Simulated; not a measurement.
# Li: single points about a listed cell

How do energy, forces, pressure and gap of Li change under further strains and shifts, swapped elements, distortions that keep the symmetry, other functionals? Each case is one self-consistent run.

Method: DFT PBE, scalar-relativistic, plane waves, PAW.

1 further run of the same task is left out (set aside as unsound or not needed).

**1. Starting point**

It takes space group Im-3m (No. 229, cubic). The conventional cell has a = 3.500 Å, b = 3.500 Å, c = 3.500 Å, α = 90.00°, β = 90.00°, γ = 90.00°. Li (site symmetry m-3m) is surrounded by 8 Li at 3.03 Å.

As a file:

```cif
data_structure
_symmetry_space_group_name_H-M 'Im-3m'
_symmetry_Int_Tables_number 229
_cell_length_a 3.5000
_cell_length_b 3.5000
_cell_length_c 3.5000
_cell_angle_alpha 90.000
_cell_angle_beta 90.000
_cell_angle_gamma 90.000
_cell_volume 42.88
loop_
_atom_site_label
_atom_site_type_symbol
_atom_site_symmetry_multiplicity
_atom_site_Wyckoff_symbol
_atom_site_fract_x
_atom_site_fract_y
_atom_site_fract_z
_atom_site_occupancy
Li1 Li 2 a 0.00000 0.00000 0.00000 1
```

The structure comes from the Crystallography Open Database.

**2. A distortion of lower symmetry**

What differs from the listed cell: strain xx, yy, zz, yz, xz, xy = -3.5, -3.5, -3.5, +2.0, +2.0, -2.0 %.

Input file input.yaml:

```yaml
crystal:
  lattice:
    - [-1.6883825, 1.7583825, 1.6883825]
    - [1.7583825, -1.6883825, 1.6883825]
    - [1.6183825, 1.6183825, -1.6183825]
  atoms:
    - { symbol: Li, position: [0.0, 0.0, 0.0] }
basis:
  ecutwfc: 420
kpoints:
  mp_grid: { grid: [15, 15, 15] }
hamiltonian:
  xc: pbe
scf:
  occupations: { method: gaussian, width: 0.1 }
output:
  forces: true
  stress: true
  eigenvalues: true
  populations: true
```

Log, cut to the lines that bear on the results:

```text
Warning: RAYON_NUM_THREADS=1 ignored (pool sized by the plan → 1); use --threads N
[...]
Pseudopotentials: kind: paw
Pseudopotential: Li, paw, valence charge 3, recommended cutoff 420 eV (normal), Li.paw
Functional definition: PBE
[...]
Crystal: 1 atoms, lattice volume = 19.227 Å³
Basis set: ecut = 420 eV, 375 PW (Γ), exchange–correlation on 40×40×40 points (8 copies of the dense FFT grid, shifted against one another)
Bands: 6, of which v1, the nominal top of the filled ones, is band 2 counted from 1 (1 counted from 0)
Symmetry: 12 space group operations
Space group: R-3m (ITA 166), of the structure as read, at distance tolerance 2.7e-5 Å
k-points: 344 of 3375
[...]
SCF iter   1: F=—  HF=-204.680149 eV  |F-HF|=—  |Δ(HF+E_count)|=         —  Δρ=1.37e-4  dr2=2.05e-6  ethr=1.77e-3  ⟨swp⟩=4.1  Hψ=16140  notcnv=0
[...]
SCF iter   6: F=-204.680144 eV  HF=-204.680144 eV  |F-HF|=5.68e-14  |Δ(HF+E_count)|=  1.28e-12  Δρ=2.23e-9  dr2=6.00e-16  ethr=1.00e-12  ⟨swp⟩=1.7  Hψ=6370  notcnv=0
[...]
SCF converged after 6 iterations
Free energy (F): -204.680144 eV
[...]
E sigma→0 (E₀):  -204.678691 eV
Entropy (-TS):   -0.002907 eV (-2.907 meV/atom)
Fermi energy:    1.222358 eV
[...]
--- Forces (eV/Å), atoms counted from 1 ---
  atom   1  Li     0.00000000    -0.00000000    -0.00000000
[...]
--- Stress (GPa, compression-positive) ---
        0.783770       0.586396      -0.586396
        0.586396       0.783770      -0.586396
       -0.586396      -0.586396       0.783770
  P = ⅓ Tr σ = 0.7838 GPa (7.838 kbar)
--- Band table (eV; the first three rows and the last of 344) ---
  k-point 0: bands = ["-45.2406", "-2.4450", "15.8680", "15.8680", "17.1706", "20.6407"]
[...]
--- Löwdin populations: 1 site ---
  site symbol       q [e]
     0     Li      2.9084
  spilling = 0.030544 (of n_electrons = 3.000000)
```

Run time: 3.3 s. Hardware: 1 thread of an Arm CPU, shared host; peak memory 0.3 GiB.

By site:

```
atom  Löwdin electrons
 Li1              2.91
```

**3. Another functional, on a distorted cell: LDA**

The change: strain xx, yy, zz, yz, xz, xy = +2.7, +2.7, +2.7, +0.0, +0.0, +0.0 %.

Input file input.yaml:

```yaml
crystal:
  lattice:
    - [-1.7978975, 1.7978975, 1.7978975]
    - [1.7978975, -1.7978975, 1.7978975]
    - [1.7978975, 1.7978975, -1.7978975]
  atoms:
    - { symbol: Li, position: [0.0, 0.0, 0.0] }
basis:
  ecutwfc: 420
kpoints:
  mp_grid: { grid: [16, 16, 16] }
hamiltonian:
  xc: lda
scf:
  occupations: { method: gaussian, width: 0.1 }
output:
  forces: true
  stress: true
  eigenvalues: true
  populations: true
```

Log, cut to the lines that bear on the results:

```text
Warning: RAYON_NUM_THREADS=1 ignored (pool sized by the plan → 1); use --threads N
[...]
[... 2 set-up lines as earlier in the session ...]
Functional definition: SPW92
[...]
Crystal: 1 atoms, lattice volume = 23.246 Å³
Basis set: ecut = 420 eV, 459 PW (Γ)
Bands: 6, of which v1, the nominal top of the filled ones, is band 2 counted from 1 (1 counted from 0)
Symmetry: 48 space group operations
Space group: Im-3m (ITA 229), of the structure as read, at distance tolerance 2.9e-5 Å
k-points: 145 of 4096
[...]
SCF iter   1: F=—  HF=-201.612750 eV  |F-HF|=—  |Δ(HF+E_count)|=         —  Δρ=4.11e-3  dr2=1.04e-3  ethr=1.77e-3  ⟨swp⟩=3.3  Hψ=6646  notcnv=0
[...]
SCF iter   6: F=-201.608405 eV  HF=-201.608405 eV  |F-HF|=8.53e-14  |Δ(HF+E_count)|=  1.62e-12  Δρ=4.05e-9  dr2=1.31e-15  ethr=1.00e-12  ⟨swp⟩=2.0  Hψ=2730  notcnv=0
[...]
SCF converged after 6 iterations
Free energy (F): -201.608405 eV
[...]
E sigma→0 (E₀):  -201.606939 eV
Entropy (-TS):   -0.002933 eV (-2.933 meV/atom)
Fermi energy:    0.499218 eV
[...]
--- Forces (eV/Å), atoms counted from 1 ---
  atom   1  Li     0.00000000    -0.00000000    -0.00000000
[...]
--- Stress (GPa, compression-positive) ---
       -2.159564       0.000000       0.000000
        0.000000      -2.159564      -0.000000
        0.000000      -0.000000      -2.159564
  P = ⅓ Tr σ = -2.1596 GPa (-21.596 kbar)
--- Band table (eV; the first three rows and the last of 145) ---
  k-point 0: bands = ["-45.3459", "-2.8260", "13.4929", "13.4929", "13.4929", "18.2297"]
[...]
--- Löwdin populations: 1 site ---
  site symbol       q [e]
     0     Li      2.9137
  spilling = 0.028760 (of n_electrons = 3.000000)
```

It took 1.7 s on 1 thread of an Arm CPU, shared host; peak memory 0.26 GiB.

By site:

```
atom  Löwdin electrons
 Li1              2.91
```

**4. Substitution of an element, cell strained: Li → K, first probe**

The change: K takes all sites of Li, and lengths are scaled by 1.352 as a first guess of the size; strain xx, yy, zz, yz, xz, xy = +0.6, +0.6, +0.6, +0.0, +0.0, +0.0 %.

Input file input.yaml:

```yaml
crystal:
  lattice:
    - [-2.379685957, 2.379685957, 2.379685957]
    - [2.379685957, -2.379685957, 2.379685957]
    - [2.379685957, 2.379685957, -2.379685957]
  atoms:
    - { symbol: K, position: [0.0, 0.0, 0.0] }
basis:
  ecutwfc: 420
kpoints:
  mp_grid: { grid: [6, 6, 6] }
hamiltonian:
  xc: pbe
scf:
  occupations: { method: gaussian, width: 0.1 }
output:
  forces: true
  stress: true
  eigenvalues: true
```

Log, cut to the lines that bear on the results:

```text
Warning: RAYON_NUM_THREADS=1 ignored (pool sized by the plan → 1); use --threads N
[...]
[... 1 set-up line as earlier in the session ...]
Pseudopotential: K, paw, valence charge 9, recommended cutoff 420 eV (normal), K.paw
[... 1 set-up line as earlier in the session ...]
[...]
Crystal: 1 atoms, lattice volume = 53.904 Å³
Basis set: ecut = 420 eV, 1055 PW (Γ), exchange–correlation on 60×60×60 points (8 copies of the dense FFT grid, shifted against one another)
Bands: 9, of which v1, the nominal top of the filled ones, is band 5 counted from 1 (4 counted from 0)
[... 1 set-up line as earlier in the session ...]
Space group: Im-3m (ITA 229), of the structure as read, at distance tolerance 3.8e-5 Å
k-points: 16 of 216
[...]
SCF iter   1: F=—  HF=-1537.668067 eV  |F-HF|=—  |Δ(HF+E_count)|=         —  Δρ=2.10e-4  dr2=2.20e-5  ethr=1.77e-3  ⟨swp⟩=4.9  Hψ=1030  notcnv=0
[...]
SCF iter   6: F=-1537.667787 eV  HF=-1537.667787 eV  |F-HF|=7.01e-9  |Δ(HF+E_count)|=   1.54e-8  Δρ=4.16e-6  dr2=8.09e-9  ethr=4.60e-10  ⟨swp⟩=2.4  Hψ=541  notcnv=0
[...]
SCF converged after 6 iterations
Free energy (F): -1537.667787 eV
[...]
E sigma→0 (E₀):  -1537.661595 eV
Entropy (-TS):   -0.012385 eV (-12.385 meV/atom)
Fermi energy:    3.298737 eV
[...]
--- Forces (eV/Å), atoms counted from 1 ---
  atom   1  K     -0.00000000     0.00000000    -0.00000000
[...]
--- Stress (GPa, compression-positive) ---
        2.066671      -0.000000      -0.000000
       -0.000000       2.066671       0.000000
        0.000000      -0.000000       2.066671
  P = ⅓ Tr σ = 2.0667 GPa (20.667 kbar)
--- Band table (eV; the first three rows and the last of 16) ---
  k-point 0: bands = ["-28.7516", "-12.1579", "-12.1579", "-12.1579", "0.6374", "7.8017", "7.8017", "7.8017", "8.9139"]
[...]
```

Run time: 0.66 s. Hardware: 1 thread of an Arm CPU, shared host; peak memory 0.26 GiB.

**5. One element swapped, cell strained: Li → K**

input.yaml, as its differences from that of step 4:

```diff
@@ -10,3 +10,3 @@
 kpoints:
-  mp_grid: { grid: [6, 6, 6] }
+  mp_grid: { grid: [12, 12, 12] }
 hamiltonian:
```

Log, cut to the lines that bear on the results:

```text
Warning: RAYON_NUM_THREADS=1 ignored (pool sized by the plan → 1); use --threads N
[...]
[... 3 set-up lines as earlier in the session ...]
[...]
Crystal: 1 atoms, lattice volume = 53.904 Å³
Basis set: ecut = 420 eV, 1055 PW (Γ), exchange–correlation on 60×60×60 points (8 copies of the dense FFT grid, shifted against one another)
Bands: 9, of which v1, the nominal top of the filled ones, is band 5 counted from 1 (4 counted from 0)
[... 2 set-up lines as earlier in the session ...]
k-points: 72 of 1728
[...]
SCF iter   1: F=—  HF=-1537.687413 eV  |F-HF|=—  |Δ(HF+E_count)|=         —  Δρ=1.92e-4  dr2=1.67e-5  ethr=1.77e-3  ⟨swp⟩=5.1  Hψ=4722  notcnv=0
[...]
SCF iter   6: F=-1537.687170 eV  HF=-1537.687170 eV  |F-HF|=1.75e-10  |Δ(HF+E_count)|=   8.23e-9  Δρ=4.95e-7  dr2=1.35e-10  ethr=8.87e-11  ⟨swp⟩=2.1  Hψ=2361  notcnv=0
[...]
SCF converged after 6 iterations
Free energy (F): -1537.687170 eV
[...]
E sigma→0 (E₀):  -1537.684905 eV
Entropy (-TS):   -0.004530 eV (-4.530 meV/atom)
Fermi energy:    3.257033 eV
[...]
--- Forces (eV/Å), atoms counted from 1 ---
  atom   1  K      0.00000000    -0.00000000     0.00000000
[...]
--- Stress (GPa, compression-positive) ---
        2.028864       0.000000       0.000000
       -0.000000       2.028864      -0.000000
       -0.000000       0.000000       2.028864
  P = ⅓ Tr σ = 2.0289 GPa (20.289 kbar)
--- Band table (eV; the first three rows and the last of 72) ---
  k-point 0: bands = ["-28.7536", "-12.1598", "-12.1598", "-12.1598", "0.6371", "7.8014", "7.8014", "7.8014", "8.9122"]
[...]
```

Wall time 1.8 s (1 thread of an Arm CPU, shared host); peak memory 0.3 GiB.

**6. A change within the space group**

The change: strain xx, yy, zz, yz, xz, xy = -0.9, -0.9, -0.9, +0.0, +0.0, +0.0 %.

Input file input.yaml:

```yaml
crystal:
  lattice:
    - [-1.7350725, 1.7350725, 1.7350725]
    - [1.7350725, -1.7350725, 1.7350725]
    - [1.7350725, 1.7350725, -1.7350725]
  atoms:
    - { symbol: Li, position: [0.0, 0.0, 0.0] }
basis:
  ecutwfc: 420
kpoints:
  mp_grid: { grid: [16, 16, 16] }
hamiltonian:
  xc: pbe
scf:
  occupations: { method: gaussian, width: 0.1 }
output:
  forces: true
  stress: true
  eigenvalues: true
```

Log, cut to the lines that bear on the results:

```text
Warning: RAYON_NUM_THREADS=1 ignored (pool sized by the plan → 1); use --threads N
[...]
[... 3 set-up lines as earlier in the session ...]
[...]
Crystal: 1 atoms, lattice volume = 20.894 Å³
Basis set: ecut = 420 eV, 381 PW (Γ), exchange–correlation on 48×48×48 points (8 copies of the dense FFT grid, shifted against one another)
Bands: 6, of which v1, the nominal top of the filled ones, is band 2 counted from 1 (1 counted from 0)
[... 1 set-up line as earlier in the session ...]
Space group: Im-3m (ITA 229), of the structure as read, at distance tolerance 2.8e-5 Å
k-points: 145 of 4096
[...]
SCF iter   1: F=—  HF=-204.687238 eV  |F-HF|=—  |Δ(HF+E_count)|=         —  Δρ=1.49e-4  dr2=3.75e-6  ethr=1.77e-3  ⟨swp⟩=4.1  Hψ=6806  notcnv=0
[...]
SCF iter   6: F=-204.687236 eV  HF=-204.687236 eV  |F-HF|=0.00e0  |Δ(HF+E_count)|=    0.00e0  Δρ=2.07e-9  dr2=7.31e-16  ethr=1.00e-12  ⟨swp⟩=1.8  Hψ=2693  notcnv=0
[...]
SCF converged after 6 iterations
Free energy (F): -204.687236 eV
[...]
E sigma→0 (E₀):  -204.685801 eV
Entropy (-TS):   -0.002871 eV (-2.871 meV/atom)
Fermi energy:    0.916585 eV
[...]
--- Forces (eV/Å), atoms counted from 1 ---
  atom   1  Li     0.00000000     0.00000000    -0.00000000
[...]
--- Stress (GPa, compression-positive) ---
       -0.403341      -0.000000      -0.000000
        0.000000      -0.403341      -0.000000
       -0.000000      -0.000000      -0.403341
  P = ⅓ Tr σ = -0.4033 GPa (-4.033 kbar)
--- Band table (eV; the first three rows and the last of 145) ---
  k-point 0: bands = ["-45.6390", "-2.6062", "15.2195", "15.2195", "15.2195", "19.9233"]
[...]
```

It took 1.4 s on 1 thread of an Arm CPU, shared host; peak memory 0.26 GiB.

**7. A distortion that keeps the symmetry**

What differs from the listed cell: strain xx, yy, zz, yz, xz, xy = +4.9, +4.9, +4.9, +0.0, +0.0, +0.0 %.

input.yaml, as its differences from that of step 6:

```diff
@@ -2,5 +2,5 @@
   lattice:
-    - [-1.7350725, 1.7350725, 1.7350725]
-    - [1.7350725, -1.7350725, 1.7350725]
-    - [1.7350725, 1.7350725, -1.7350725]
+    - [-1.836485, 1.836485, 1.836485]
+    - [1.836485, -1.836485, 1.836485]
+    - [1.836485, 1.836485, -1.836485]
   atoms:
```

Log, cut to the lines that bear on the results:

```text
Warning: RAYON_NUM_THREADS=1 ignored (pool sized by the plan → 1); use --threads N
[...]
[... 3 set-up lines as earlier in the session ...]
[...]
Crystal: 1 atoms, lattice volume = 24.775 Å³
Basis set: ecut = 420 eV, 459 PW (Γ), exchange–correlation on 48×48×48 points (8 copies of the dense FFT grid, shifted against one another)
Bands: 6, of which v1, the nominal top of the filled ones, is band 2 counted from 1 (1 counted from 0)
[... 2 set-up lines as earlier in the session ...]
k-points: 145 of 4096
[...]
SCF iter   1: F=—  HF=-204.655537 eV  |F-HF|=—  |Δ(HF+E_count)|=         —  Δρ=3.04e-4  dr2=7.31e-6  ethr=1.77e-3  ⟨swp⟩=4.1  Hψ=6895  notcnv=0
[...]
SCF iter   6: F=-204.655552 eV  HF=-204.655552 eV  |F-HF|=4.55e-13  |Δ(HF+E_count)|=  1.93e-11  Δρ=6.44e-8  dr2=5.92e-13  ethr=1.00e-12  ⟨swp⟩=1.7  Hψ=2892  notcnv=0
[...]
SCF converged after 6 iterations
Free energy (F): -204.655552 eV
[...]
E sigma→0 (E₀):  -204.654110 eV
Entropy (-TS):   -0.002884 eV (-2.884 meV/atom)
Fermi energy:    0.422727 eV
[...]
--- Forces (eV/Å), atoms counted from 1 ---
  atom   1  Li     0.00000000     0.00000000     0.00000000
[...]
--- Stress (GPa, compression-positive) ---
       -1.998868       0.000000       0.000000
        0.000000      -1.998868      -0.000000
        0.000000       0.000000      -1.998868
  P = ⅓ Tr σ = -1.9989 GPa (-19.989 kbar)
--- Band table (eV; the first three rows and the last of 145) ---
  k-point 0: bands = ["-46.4355", "-2.8647", "13.0723", "13.0723", "13.0723", "17.4570"]
[...]
```

Run time: 1.5 s. Hardware: 1 thread of an Arm CPU, shared host; peak memory 0.26 GiB.

**8. Functional and cell changed: r2SCAN**

What differs from the listed cell: strain xx, yy, zz, yz, xz, xy = +1.4, +1.4, +1.4, +0.0, +0.0, +0.0 %.

Input file input.yaml:

```yaml
crystal:
  lattice:
    - [-1.7740625, 1.7740625, 1.7740625]
    - [1.7740625, -1.7740625, 1.7740625]
    - [1.7740625, 1.7740625, -1.7740625]
  atoms:
    - { symbol: Li, position: [0.0, 0.0, 0.0] }
basis:
  ecutwfc: 500
kpoints:
  mp_grid: { grid: [16, 16, 16] }
hamiltonian:
  xc: r2scan
scf:
  occupations: { method: gaussian, width: 0.1 }
output:
  forces: true
  stress: true
  eigenvalues: true
```

Log, cut to the lines that bear on the results:

```text
Warning: RAYON_NUM_THREADS=1 ignored (pool sized by the plan → 1); use --threads N
[...]
[... 1 set-up line as earlier in the session ...]
Pseudopotential: Li, paw, valence charge 3, recommended cutoff 500 eV (meta_gga), Li.paw
Functional definition: r2SCAN
[...]
Crystal: 1 atoms, lattice volume = 22.334 Å³
Basis set: ecut = 500 eV, 555 PW (Γ), exchange–correlation on 96×96×96 points (64 copies of the dense FFT grid, shifted against one another)
Bands: 6, of which v1, the nominal top of the filled ones, is band 2 counted from 1 (1 counted from 0)
[... 2 set-up lines as earlier in the session ...]
k-points: 145 of 4096
[...]
SCF iter   1: F=—  HF=-205.132019 eV  |F-HF|=—  |Δ(HF+E_count)|=         —  Δρ=2.16e-3  dr2=3.15e-4  dr2_τ=2.50e-4  ethr=1.77e-3  ⟨swp⟩=5.0  Hψ=7143  notcnv=0
[...]
SCF iter   6: F=-205.132055 eV  HF=-205.132055 eV  |F-HF|=5.46e-12  |Δ(HF+E_count)|=   1.35e-9  Δρ=2.01e-7  dr2=3.34e-12  dr2_τ=1.44e-13  ethr=3.13e-12  ⟨swp⟩=2.4  Hψ=3033  notcnv=0
[...]
SCF converged after 6 iterations
Free energy (F): -205.132055 eV
[...]
E sigma→0 (E₀):  -205.130713 eV
Entropy (-TS):   -0.002684 eV (-2.684 meV/atom)
Fermi energy:    0.763450 eV
[...]
--- Forces (eV/Å), atoms counted from 1 ---
  atom   1  Li     0.00000000    -0.00000000    -0.00000000
[...]
--- Stress (GPa, compression-positive) ---
       -0.715371      -0.000000      -0.000000
       -0.000000      -0.715371      -0.000000
        0.000000       0.000000      -0.715371
  P = ⅓ Tr σ = -0.7154 GPa (-7.154 kbar)
--- Band table (eV; the first three rows and the last of 145) ---
  k-point 0: bands = ["-47.4901", "-3.0129", "15.9610", "15.9610", "15.9610", "20.1810"]
[...]
```

It took 2.9 s on 1 thread of an Arm CPU, shared host; peak memory 0.28 GiB.

**9. One element swapped, cell strained: Li → Cs, first probe**

Against the listed cell: Cs takes all sites of Li, and lengths are scaled by 1.544 as a first guess of the size; strain xx, yy, zz, yz, xz, xy = -3.6, -3.6, -3.6, +0.0, +0.0, +0.0 %.

Input file input.yaml:

```yaml
crystal:
  lattice:
    - [-2.6037929531, 2.6037929531, 2.6037929531]
    - [2.6037929531, -2.6037929531, 2.6037929531]
    - [2.6037929531, 2.6037929531, -2.6037929531]
  atoms:
    - { symbol: Cs, position: [0.0, 0.0, 0.0] }
basis:
  ecutwfc: 420
kpoints:
  mp_grid: { grid: [6, 6, 6] }
hamiltonian:
  xc: pbe
scf:
  occupations: { method: gaussian, width: 0.1 }
output:
  forces: true
  stress: true
  eigenvalues: true
```

Log, cut to the lines that bear on the results:

```text
Warning: RAYON_NUM_THREADS=1 ignored (pool sized by the plan → 1); use --threads N
[...]
[... 1 set-up line as earlier in the session ...]
Pseudopotential: Cs, paw, valence charge 9, recommended cutoff 420 eV (normal), Cs.paw
[... 1 set-up line as earlier in the session ...]
[...]
Crystal: 1 atoms, lattice volume = 70.612 Å³
Basis set: ecut = 420 eV, 1409 PW (Γ), exchange–correlation on 64×64×64 points (8 copies of the dense FFT grid, shifted against one another)
Bands: 9, of which v1, the nominal top of the filled ones, is band 5 counted from 1 (4 counted from 0)
[... 1 set-up line as earlier in the session ...]
Space group: Im-3m (ITA 229), of the structure as read, at distance tolerance 4.1e-5 Å
k-points: 16 of 216
[...]
SCF iter   1: F=—  HF=-5670.530092 eV  |F-HF|=—  |Δ(HF+E_count)|=         —  Δρ=9.65e-4  dr2=7.00e-4  ethr=1.77e-3  ⟨swp⟩=5.8  Hψ=1162  notcnv=0
[...]
SCF iter   6: F=-5670.530322 eV  HF=-5670.530322 eV  |F-HF|=2.73e-12  |Δ(HF+E_count)|=  7.19e-11  Δρ=5.24e-8  dr2=1.23e-12  ethr=3.07e-12  ⟨swp⟩=2.4  Hψ=475  notcnv=0
[...]
SCF converged after 6 iterations
Free energy (F): -5670.530322 eV
[...]
E sigma→0 (E₀):  -5670.523344 eV
Entropy (-TS):   -0.013957 eV (-13.957 meV/atom)
Fermi energy:    4.930548 eV
[...]
--- Forces (eV/Å), atoms counted from 1 ---
  atom   1  Cs     0.00000000    -0.00000000    -0.00000000
[...]
--- Stress (GPa, compression-positive) ---
        2.218422      -0.000000      -0.000000
       -0.000000       2.218422      -0.000000
       -0.000000       0.000000       2.218422
  P = ⅓ Tr σ = 2.2184 GPa (22.184 kbar)
--- Band table (eV; the first three rows and the last of 16) ---
  k-point 0: bands = ["-18.8192", "-5.3646", "-5.3646", "-5.3646", "2.7906", "7.6533", "7.6533", "7.6533", "8.9538"]
[...]
```

Run time: 1 s. Hardware: 1 thread of an Arm CPU, shared host; peak memory 0.28 GiB.

**10. One element swapped, cell strained: Li → Cs**

input.yaml, as its differences from that of step 9:

```diff
@@ -10,3 +10,3 @@
 kpoints:
-  mp_grid: { grid: [6, 6, 6] }
+  mp_grid: { grid: [12, 12, 12] }
 hamiltonian:
```

Log, cut to the lines that bear on the results:

```text
Warning: RAYON_NUM_THREADS=1 ignored (pool sized by the plan → 1); use --threads N
[...]
[... 3 set-up lines as earlier in the session ...]
[...]
Crystal: 1 atoms, lattice volume = 70.612 Å³
Basis set: ecut = 420 eV, 1409 PW (Γ), exchange–correlation on 64×64×64 points (8 copies of the dense FFT grid, shifted against one another)
Bands: 9, of which v1, the nominal top of the filled ones, is band 5 counted from 1 (4 counted from 0)
[... 2 set-up lines as earlier in the session ...]
k-points: 72 of 1728
[...]
SCF iter   1: F=—  HF=-5670.542965 eV  |F-HF|=—  |Δ(HF+E_count)|=         —  Δρ=9.95e-4  dr2=7.41e-4  ethr=1.77e-3  ⟨swp⟩=5.9  Hψ=5384  notcnv=0
[...]
SCF iter   6: F=-5670.543260 eV  HF=-5670.543260 eV  |F-HF|=1.87e-9  |Δ(HF+E_count)|=   5.34e-8  Δρ=1.08e-6  dr2=7.09e-10  ethr=4.39e-10  ⟨swp⟩=2.6  Hψ=2399  notcnv=0
[...]
SCF converged after 6 iterations
Free energy (F): -5670.543260 eV
[...]
E sigma→0 (E₀):  -5670.539840 eV
Entropy (-TS):   -0.006841 eV (-6.841 meV/atom)
Fermi energy:    4.929504 eV
[...]
--- Forces (eV/Å), atoms counted from 1 ---
  atom   1  Cs    -0.00000000     0.00000000     0.00000000
[...]
--- Stress (GPa, compression-positive) ---
        2.179661      -0.000000       0.000000
        0.000000       2.179661      -0.000000
       -0.000000      -0.000000       2.179661
  P = ⅓ Tr σ = 2.1797 GPa (21.797 kbar)
--- Band table (eV; the first three rows and the last of 72) ---
  k-point 0: bands = ["-18.8209", "-5.3659", "-5.3659", "-5.3659", "2.7904", "7.6513", "7.6513", "7.6513", "8.9546"]
[...]
```

Wall time 2.9 s (1 thread of an Arm CPU, shared host); peak memory 0.34 GiB.

**11. Results**

| step | case | energy (meV/atom) | pressure (GPa) | largest force (eV/Å) | gap on the mesh (eV) |
| --- | --- | --- | --- | --- | --- |
| 2 | a distortion of lower symmetry | +0.0 | 0.8 | 0.00 | 0.00 |
| 3 | another functional, on a distorted cell: LDA | n/a | -2.2 | 0.00 | 0.00 |
| 5 | one element swapped, cell strained: Li → K | n/a | 2.0 | 0.00 | 0.00 |
| 6 | a change within the space group | -7.1* | -0.4 | 0.00 | 0.00 |
| 7 | a distortion that keeps the symmetry | +24.6* | -2.0 | 0.00 | 0.00 |
| 8 | functional and cell changed: r2SCAN | n/a | -0.7 | 0.00 | 0.00 |
| 10 | one element swapped, cell strained: Li → Cs | n/a | 2.2 | 0.00 | 0.00 |

Energies are counted from step 2, with the smearing taken to zero; a star marks another k mesh, which can shift energies by itself, so starred rows don't rank against the others. Other atoms or functionals have another zero of energy (n/a). A gap of 0.00 means none on the mesh at this level.

The distorted cells of the listed formula and level show no gap on the mesh.
